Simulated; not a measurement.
# GeCF (sextet): one geometry, many settings

What do other methods and options give for GeCF (sextet) at this geometry, and how long do they take?

Program: an electronic-structure code, Gaussian basis. Level of theory: the settings change from run to run. These are calculated values, not measurements.

33 further runs of the same task are left out: 10 for a known fault of the program, 8 that didn't finish, 15 set aside as unsound or not needed.

## (1) The geometry

The geometry is a PBE0/def2-TZVP stationary point (not a proven minimum) of the parent state, kept for this charge and spin. No spin-orbit coupling is included. The filled d shell of Ge may be among the frozen orbitals whatever the setting's name suggests; the logs give the count.

3 atoms, charge 0, spin multiplicity 6.

Atoms are counted from 1 here; the program's logs count them from 0.

Bond lengths: C1–Ge2 1.970 Å, Ge2–F3 1.753 Å. Angles: C1–Ge2–F3 100.8°.

## (2) HF/STO-3G

in.yaml

```yaml
crystal:
  periodic: [false, false, false]
  atoms:
    - {symbol: C, position_ang: [0.000000, -1.003813, 1.529108]}
    - {symbol: Ge, position_ang: [0.000000, 0.345191, 0.093628]}
    - {symbol: F, position_ang: [0.000000, -0.685225, -1.324681]}
basis:
  gaussian: {orbitals: STO-3G}
magnetization: {spin_polarized: true, initial_magnetization: 5}
hamiltonian: {xc: hf}
output: {orbitals: {seedname: orbitals}}
```

Started as:

```console
$ dft run in.yaml --threads 1 --pin off --events-out ev --progress --plain --max-ram 2393MiB
```

The program printed:

```text
Functional definition: HF
  name "HF"
  cite "Fock, Z. Phys. 61, 126 (1930) doi:10.1007/BF01340294"
  parent pbe
  exchange = exact_x
  correlation = 0
314 factors; integrals over basis functions are off by at most 2.8e-5 eV
mean field evaluation 1: about -59506.1382 eV, gradient 1.3e1 eV
mean field evaluation 2: about -59506.2055 eV, gradient 1.3e1 eV
mean field evaluation 4: about -59509.0157 eV, gradient 3.4e0 eV
mean field evaluation 8: about -59509.5888 eV, gradient 2.8e-1 eV
mean field evaluation 16: about -59507.3936 eV, gradient 2.7e-1 eV
mean field evaluation 32: about -59509.4126 eV, gradient 1.2e0 eV
mean field -59509.59050293 eV, -2186.9371139334 hartree, gradient 8.9e-5 eV, S^2 8.758933; 0 other end points of the search recorded, 0 dependent functions left out
reference -59509.59050293 eV, -2186.9371139334 hartree; 26, 21 occupied and 2, 7 virtual orbitals, 314 factors
Total energy: -59509.59050293 eV, -2186.9371139334 hartree
```

It took 0.24 s on 1 thread of AMD EPYC 9R14, shared host.

From the report: ⟨S²⟩ of the determinant 8.759 (pure sextet: 8.75).

## (3) HF/cc-pVDZ

in.yaml: that of step 2 with these lines changed.

```diff
@@ -7,5 +7,6 @@
 basis:
-  gaussian: {orbitals: STO-3G}
-magnetization: {spin_polarized: true, initial_magnetization: 5}
+  gaussian: {orbitals: cc-pVDZ}
+magnetization: {spin_polarized: false, initial_magnetization: 5}
 hamiltonian: {xc: hf}
+accuracy: high
 output: {orbitals: {seedname: orbitals}}
```

The command is unchanged.

The program printed:

```text
Functional definition: HF
  name "HF"
  cite "Fock, Z. Phys. 61, 126 (1930) doi:10.1007/BF01340294"
  parent pbe
  exchange = exact_x
  correlation = 0
1114 factors; integrals over basis functions are off by at most 4.4e-9 eV
mean field evaluation 1: about -60200.6063 eV, gradient 2.3e1 eV
mean field evaluation 2: about -60200.6202 eV, gradient 2.4e1 eV
mean field evaluation 4: about -60203.1093 eV, gradient 4.1e0 eV
mean field evaluation 8: about -60203.3154 eV, gradient 1.4e-1 eV
mean field evaluation 16: about -60203.3158 eV, gradient 1.5e-8 eV
mean field -60203.31581247 eV, -2212.4310488351 hartree, gradient 1.5e-8 eV, S^2 8.750000; 0 other end points of the search recorded, 0 dependent functions left out
reference -60203.31581247 eV, -2212.4310488351 hartree; 26, 21 occupied and 29, 34 virtual orbitals, 1114 factors
Total energy: -60203.31581247 eV, -2212.4310488351 hartree
```

Run time: 1.2 s. Hardware: 1 thread of AMD EPYC 9R14, shared host.

## (4) CASSCF(7,7)/STO-3G

in.yaml: that of step 3 with these lines changed.

```diff
@@ -7,6 +7,5 @@
 basis:
-  gaussian: {orbitals: cc-pVDZ}
+  gaussian: {orbitals: STO-3G}
 magnetization: {spin_polarized: false, initial_magnetization: 5}
-hamiltonian: {xc: hf}
-accuracy: high
-output: {orbitals: {seedname: orbitals}}
+correlation: {active_space: {window: {electrons: 7, orbitals: 7}, states: [{multiplicity: 6, weights: [1, 1, 0.5]}], root: 1}}
+output: {forces: true}
```

The command is unchanged.

The program printed, shortened:

```text
Functional definition: HF
  name "HF"
  cite "Fock, Z. Phys. 61, 126 (1930) doi:10.1007/BF01340294"
  parent pbe
[...]
408 factors; integrals over basis functions are off by at most 5.0e-8 eV
[...]
mean field -59509.54266849 eV, -2186.9353560501 hartree, gradient 2.1e-6 eV, S^2 8.750000; 0 other end points of the search recorded, 0 dependent functions left out
reference -59509.54266849 eV, -2186.9353560501 hartree; 26, 21 occupied and 2, 7 virtual orbitals, 408 factors
state -59509.25762235 eV, -2186.9248807979 hartree
state -59507.20839452 eV, -2186.8495730640 hartree
state -59503.48028261 eV, -2186.7125674784 hartree
[...]
Total energy: -59507.20839452 eV, -2186.8495730640 hartree
Atom 0 at     0.000000    -1.003813     1.529108 Å, force     0.000000    -0.437873    -0.553476 eV/Å
Atom 1 at     0.000000     0.345191     0.093628 Å, force    -0.000000     5.487836     6.169859 eV/Å
Atom 2 at     0.000000    -0.685225    -1.324681 Å, force     0.000000    -5.049963    -5.616383 eV/Å
Dipole moment:    -0.040184    -0.328576    -0.684348 e Å
```

Run time: 1.3 s. Hardware: 1 thread of AMD EPYC 9R14, shared host.

From the report: 49 determinants; active occupations (of the averaged states) 1.57, 1.39, 1.00, 1.00, 1.00, 0.81, 0.23.

## (5) NEVPT2(5,6)/STO-3G

in.yaml

```yaml
crystal:
  periodic: [false, false, false]
  atoms:
    - {symbol: C, position_ang: [0.000000, -1.003813, 1.529108]}
    - {symbol: Ge, position_ang: [0.000000, 0.345191, 0.093628]}
    - {symbol: F, position_ang: [0.000000, -0.685225, -1.324681]}
basis:
  gaussian: {orbitals: STO-3G, fitting: {mean_field: def2-universal-jkfit}}
magnetization: {spin_polarized: false, initial_magnetization: 5}
correlation: {method: sc_nevpt2, electrons: outside_noble_gas, active_space: {window: {electrons: 5, orbitals: 6}, states: [{multiplicity: 6, weights: [1, 0.5]}], root: 1}}
```

Same command.

The program printed:

```text
Functional definition: HF
  name "HF"
  cite "Fock, Z. Phys. 61, 126 (1930) doi:10.1007/BF01340294"
  parent pbe
  exchange = exact_x
  correlation = 0
418 factors; integrals over basis functions are off by at most 1.6e-2 eV
mean field evaluation 1: about -59507.3580 eV, gradient 1.3e1 eV
mean field evaluation 2: about -59508.8896 eV, gradient 7.0e0 eV
mean field evaluation 4: about -59509.5499 eV, gradient 7.0e-1 eV
mean field evaluation 8: about -59509.5609 eV, gradient 9.5e-7 eV
mean field -59509.56086421 eV, -2186.9360247307 hartree, gradient 9.5e-7 eV, S^2 8.750000; 0 other end points of the search recorded, 0 dependent functions left out
reference -59509.56086421 eV, -2186.9360247307 hartree; 26, 21 occupied and 2, 7 virtual orbitals, 418 factors
state -59509.49160267 eV, -2186.9334794159 hartree
state -59503.09071465 eV, -2186.6982511200 hartree
state -59509.49160267 eV, -2186.9334794159 hartree; corrected -59510.63490574 eV, -2186.9754950287 hartree
state -59503.09071465 eV, -2186.6982511200 hartree; corrected -59504.49172646 eV, -2186.7497373542 hartree
Total energy: -59504.49172646 eV, -2186.7497373542 hartree
```

Wall time 0.42 s (1 thread of AMD EPYC 9R14, shared host).

From the report: 4 determinants; active occupations (of the averaged states) 1.00, 1.00, 1.00, 1.00, 0.67, 0.33.

## (6) HF/6-31G

in.yaml

```yaml
crystal:
  periodic: [false, false, false]
  atoms:
    - {symbol: C, position_ang: [0.000000, -1.003813, 1.529108]}
    - {symbol: Ge, position_ang: [0.000000, 0.345191, 0.093628]}
    - {symbol: F, position_ang: [0.000000, -0.685225, -1.324681]}
basis:
  gaussian: {orbitals: 6-31G}
magnetization: {spin_polarized: true, initial_magnetization: 5}
hamiltonian: {xc: hf}
accuracy: high
output: {orbitals: {seedname: orbitals}}
```

Same command.

The program printed:

```text
Functional definition: HF
  name "HF"
  cite "Fock, Z. Phys. 61, 126 (1930) doi:10.1007/BF01340294"
  parent pbe
  exchange = exact_x
  correlation = 0
856 factors; integrals over basis functions are off by at most 3.6e-9 eV
mean field evaluation 1: about -60191.5354 eV, gradient 1.2e1 eV
mean field evaluation 2: about -60191.7534 eV, gradient 1.2e1 eV
mean field evaluation 4: about -60193.8454 eV, gradient 4.1e0 eV
mean field evaluation 8: about -60194.2149 eV, gradient 8.2e-1 eV
mean field evaluation 16: about -60194.2351 eV, gradient 4.9e-5 eV
mean field -60194.23514306 eV, -2212.0973403895 hartree, gradient 1.9e-8 eV, S^2 8.758245; 0 other end points of the search recorded, 0 dependent functions left out
reference -60194.23514306 eV, -2212.0973403895 hartree; 26, 21 occupied and 21, 26 virtual orbitals, 856 factors
Total energy: -60194.23514306 eV, -2212.0973403895 hartree
```

It took 0.78 s on 1 thread of AMD EPYC 9R14, shared host.

From the report: ⟨S²⟩ of the determinant 8.758 (pure sextet: 8.75).

## (7) CCSD(T) on UHF/cc-pVDZ

in.yaml: that of step 6 with these lines changed.

```diff
@@ -7,6 +7,4 @@
 basis:
-  gaussian: {orbitals: 6-31G}
+  gaussian: {orbitals: cc-pVDZ}
 magnetization: {spin_polarized: true, initial_magnetization: 5}
-hamiltonian: {xc: hf}
-accuracy: high
-output: {orbitals: {seedname: orbitals}}
+correlation: {method: ccsd_t, electrons: outside_noble_gas, diis_vectors: 4}
```

Same command.

The program printed, shortened:

```text
Functional definition: HF
  name "HF"
  cite "Fock, Z. Phys. 61, 126 (1930) doi:10.1007/BF01340294"
  parent pbe
[...]
592 factors; integrals over basis functions are off by at most 7.1e-4 eV
[...]
mean field -60203.43206881 eV, -2212.4353211770 hartree, gradient 4.4e-6 eV, S^2 8.760103; 1 other end points of the search recorded, 0 dependent functions left out
determinant -60203.43206881 eV, -2212.4353211770 hartree, with singles and doubles -60211.88311561 eV, -2212.7458914185 hartree
determinant -60200.06268522 eV, -2212.3114986137 hartree, with singles and doubles -60208.76009364 eV, -2212.6311224779 hartree
16 core orbitals not correlated: weight in the atoms' cores, before any rotation towards them, 0.961 or more for the frozen orbitals, at most 0.039 for the correlated occupied ones
reference -60203.43206881 eV, -2212.4353211770 hartree; 10, 5 occupied and 29, 34 virtual orbitals, 592 factors
second order -7.87108372 eV of doubles, -0.00000000 eV of singles
cycle   1  -8.45271139 eV  change   -1.7e-3 eV  update   1.8e-3
[...]
cycle   8  -8.45403432 eV  change    1.1e-5 eV  update   8.5e-6
perturbative correction -0.18533957 eV, -0.0068111036 hartree
Total energy: -60212.07144270 eV, -2212.7528123114 hartree
```

Wall time 2.6 s (1 thread of AMD EPYC 9R14, shared host).

From the report: ⟨S²⟩ of the determinant 8.760 (pure sextet: 8.75); correlation -8.6394 eV; T1 0.024; largest double amplitude 0.03.

## (8) MP2 on UHF/cc-pVDZ

in.yaml: that of step 7 with these lines changed.

```diff
@@ -9,2 +9,3 @@
 magnetization: {spin_polarized: true, initial_magnetization: 5}
-correlation: {method: ccsd_t, electrons: outside_noble_gas, diis_vectors: 4}
+correlation: {method: mp2, electrons: outside_noble_gas}
+output: {forces: true}
```

Same command.

The program printed, shortened:

```text
Functional definition: HF
  name "HF"
  cite "Fock, Z. Phys. 61, 126 (1930) doi:10.1007/BF01340294"
  parent pbe
[...]
592 factors; integrals over basis functions are off by at most 7.1e-4 eV
[...]
mean field -60203.43206881 eV, -2212.4353211770 hartree, gradient 4.4e-6 eV, S^2 8.760103; 0 other end points of the search recorded, 0 dependent functions left out
16 core orbitals not correlated: weight in the atoms' cores, before any rotation towards them, 0.961 or more for the frozen orbitals, at most 0.039 for the correlated occupied ones
reference -60203.43206881 eV, -2212.4353211770 hartree; 10, 5 occupied and 29, 34 virtual orbitals, 592 factors
second order -7.87108372 eV of doubles, -0.00000000 eV of singles
[...]
Total energy: -60211.30315253 eV, -2212.7245781685 hartree
Atom 0 at     0.000000    -1.003813     1.529108 Å, force     0.000000     0.169504     0.390880 eV/Å
Atom 1 at     0.000000     0.345191     0.093628 Å, force    -0.000000    -0.276405     0.209846 eV/Å
Atom 2 at     0.000000    -0.685225    -1.324681 Å, force    -0.000000     0.106901    -0.600726 eV/Å
Dipole moment:     0.000000     0.427718     0.206126 e Å
```

Run time: 1.3 s. Hardware: 1 thread of AMD EPYC 9R14, shared host.

From the report: ⟨S²⟩ of the determinant 8.760 (pure sextet: 8.75).

## (9) MRCISD+Q(11,8)/STO-3G

in.yaml

```yaml
crystal:
  periodic: [false, false, false]
  atoms:
    - {symbol: C, position_ang: [0.000000, -1.003813, 1.529108]}
    - {symbol: Ge, position_ang: [0.000000, 0.345191, 0.093628]}
    - {symbol: F, position_ang: [0.000000, -0.685225, -1.324681]}
basis:
  gaussian: {orbitals: STO-3G}
magnetization: {spin_polarized: false, initial_magnetization: 5}
correlation: {method: fic_mrcisd_q, electrons: outside_noble_gas, active_space: {window: {electrons: 11, orbitals: 8}}}
```

Launched as before.

The program printed, shortened:

```text
Functional definition: HF
  name "HF"
  cite "Fock, Z. Phys. 61, 126 (1930) doi:10.1007/BF01340294"
  parent pbe
[...]
314 factors; integrals over basis functions are off by at most 2.8e-5 eV
[...]
mean field -59509.54242291 eV, -2186.9353470253 hartree, gradient 2.1e-6 eV, S^2 8.750000; 0 other end points of the search recorded, 0 dependent functions left out
reference -59509.54242291 eV, -2186.9353470253 hartree; 26, 21 occupied and 2, 7 virtual orbitals, 314 factors
state -59509.58848852 eV, -2186.9370399053 hartree
contracted CI cycle   1: correlation 0.00000000 eV, 0.0000000000 hartree, residual 7.21e0 eV
contracted CI cycle   2: correlation -1.38097637 eV, -0.0507499454 hartree, residual 2.00e0 eV
contracted CI cycle   3: correlation -1.49029620 eV, -0.0547673752 hartree, residual 5.77e-1 eV
contracted CI cycle   4: correlation -1.49824388 eV, -0.0550594469 hartree, residual 1.89e-1 eV
contracted CI cycle   5: correlation -1.49912775 eV, -0.0550919288 hartree, residual 7.73e-2 eV
contracted CI cycle   6: correlation -1.49926316 eV, -0.0550969050 hartree, residual 3.15e-2 eV
contracted CI cycle   7: correlation -1.49928766 eV, -0.0550978052 hartree, residual 1.30e-2 eV
contracted CI cycle   8: correlation -1.49929164 eV, -0.0550979514 hartree, residual 4.86e-3 eV
contracted CI cycle   9: correlation -1.49929220 eV, -0.0550979719 hartree, residual 1.58e-3 eV
state -59509.58848852 eV, -2186.9370399053 hartree; corrected -59511.16841528 eV, -2186.9951011428 hartree
Total energy: -59511.16841528 eV, -2186.9951011428 hartree
```

Run time: 1.1 s. Hardware: 1 thread of AMD EPYC 9R14, shared host.

From the report: 31 determinants; active occupations 2.00, 2.00, 2.00, 1.00, 1.00, 1.00, 1.00, 1.00.

## (10) CCSD on UHF/cc-pVDZ

in.yaml

```yaml
crystal:
  periodic: [false, false, false]
  atoms:
    - {symbol: C, position_ang: [0.000000, -1.003813, 1.529108]}
    - {symbol: Ge, position_ang: [0.000000, 0.345191, 0.093628]}
    - {symbol: F, position_ang: [0.000000, -0.685225, -1.324681]}
basis:
  gaussian: {orbitals: cc-pVDZ}
magnetization: {spin_polarized: true, initial_magnetization: 5}
correlation: {method: ccsd, electrons: outside_noble_gas}
accuracy: high
output: {forces: true}
```

Same command.

The program printed, shortened:

```text
Functional definition: HF
  name "HF"
  cite "Fock, Z. Phys. 61, 126 (1930) doi:10.1007/BF01340294"
  parent pbe
[...]
1114 factors; integrals over basis functions are off by at most 4.4e-9 eV
[...]
mean field -60203.43245151 eV, -2212.4353352408 hartree, gradient 2.3e-8 eV, S^2 8.760103; 1 other end points of the search recorded, 0 dependent functions left out
determinant -60203.43245151 eV, -2212.4353352408 hartree, with singles and doubles -60211.88350097 eV, -2212.7459055801 hartree
determinant -60200.06309230 eV, -2212.3115135737 hartree, with singles and doubles -60208.76050161 eV, -2212.6311374703 hartree
16 core orbitals not correlated: weight in the atoms' cores, before any rotation towards them, 0.961 or more for the frozen orbitals, at most 0.039 for the correlated occupied ones
reference -60203.43245151 eV, -2212.4353352408 hartree; 10, 5 occupied and 29, 34 virtual orbitals, 1114 factors
second order -7.87109047 eV of doubles, -0.00000000 eV of singles
cycle   1  -8.45271428 eV  change   -1.7e-3 eV  update   1.8e-3
[...]
cycle  21  -8.45402925 eV  change  -8.0e-10 eV  update  5.9e-10
[...]
Total energy: -60211.88648076 eV, -2212.7460150854 hartree
Atom 0 at     0.000000    -1.003813     1.529108 Å, force    -0.000000     0.049300     0.503085 eV/Å
Atom 1 at     0.000000     0.345191     0.093628 Å, force     0.000000    -0.103644     0.149426 eV/Å
Atom 2 at     0.000000    -0.685225    -1.324681 Å, force    -0.000000     0.054343    -0.652511 eV/Å
Dipole moment:    -0.000000     0.427118     0.207647 e Å
```

Wall time 10 s (1 thread of AMD EPYC 9R14, shared host); peak memory 0.25 GiB.

From the report: ⟨S²⟩ of the determinant 8.760 (pure sextet: 8.75); correlation -8.4540 eV; T1 0.024; largest double amplitude 0.03.

## (11) All runs side by side

Where basis and cores are those of an earlier UCCSDT(Q)/cc-pVDZ run (-60212.1218 eV), and the state is the same kind, the miss against it is given.

| level | correlated | functions | energy (eV) | from UCCSDT(Q) (meV) | time |
| --- | --- | --- | --- | --- | --- |
| HF/STO-3G |  | 28 | -59509.5905 |  | 0.24 s |
| HF/cc-pVDZ |  | 55 | -60203.3158 | 8806.0 | 1.2 s |
| CASSCF(7,7)/STO-3G (excited root 1 of an average) |  | 28 | -59507.2084 |  | 1.3 s |
| NEVPT2(5,6)/STO-3G (excited root 1 of an average) | outside noble gas | 28 | -59504.4917 |  | 0.42 s |
| HF/6-31G |  | 47 | -60194.2351 |  | 0.78 s |
| CCSD(T) on UHF/cc-pVDZ | outside noble gas | 55 | -60212.0714 | 50.4 | 2.6 s |
| MP2 on UHF/cc-pVDZ | outside noble gas | 55 | -60211.3032 | 818.6 | 1.3 s |
| MRCISD+Q(11,8)/STO-3G | outside noble gas | 28 | -59511.1684 |  | 1.1 s |
| CCSD on UHF/cc-pVDZ | outside noble gas | 55 | -60211.8865 | 235.3 | 10 s |

## (12) Results

```
quantity                      value
    runs                          9
quickest          HF/STO-3G, 0.24 s
 slowest  CCSD on UHF/cc-pVDZ, 10 s
```

What this shows: Total energies in different bases, with other cores or another treatment of relativity can't be set against each other. CCSD on UHF/cc-pVDZ took 42 times as long as HF/STO-3G; the jobs differ in more than the method. Among the correlated runs with a miss given, it spans +50 to +819 meV. Hartree-Fock, CASSCF and CASCI lack dynamic correlation by design.
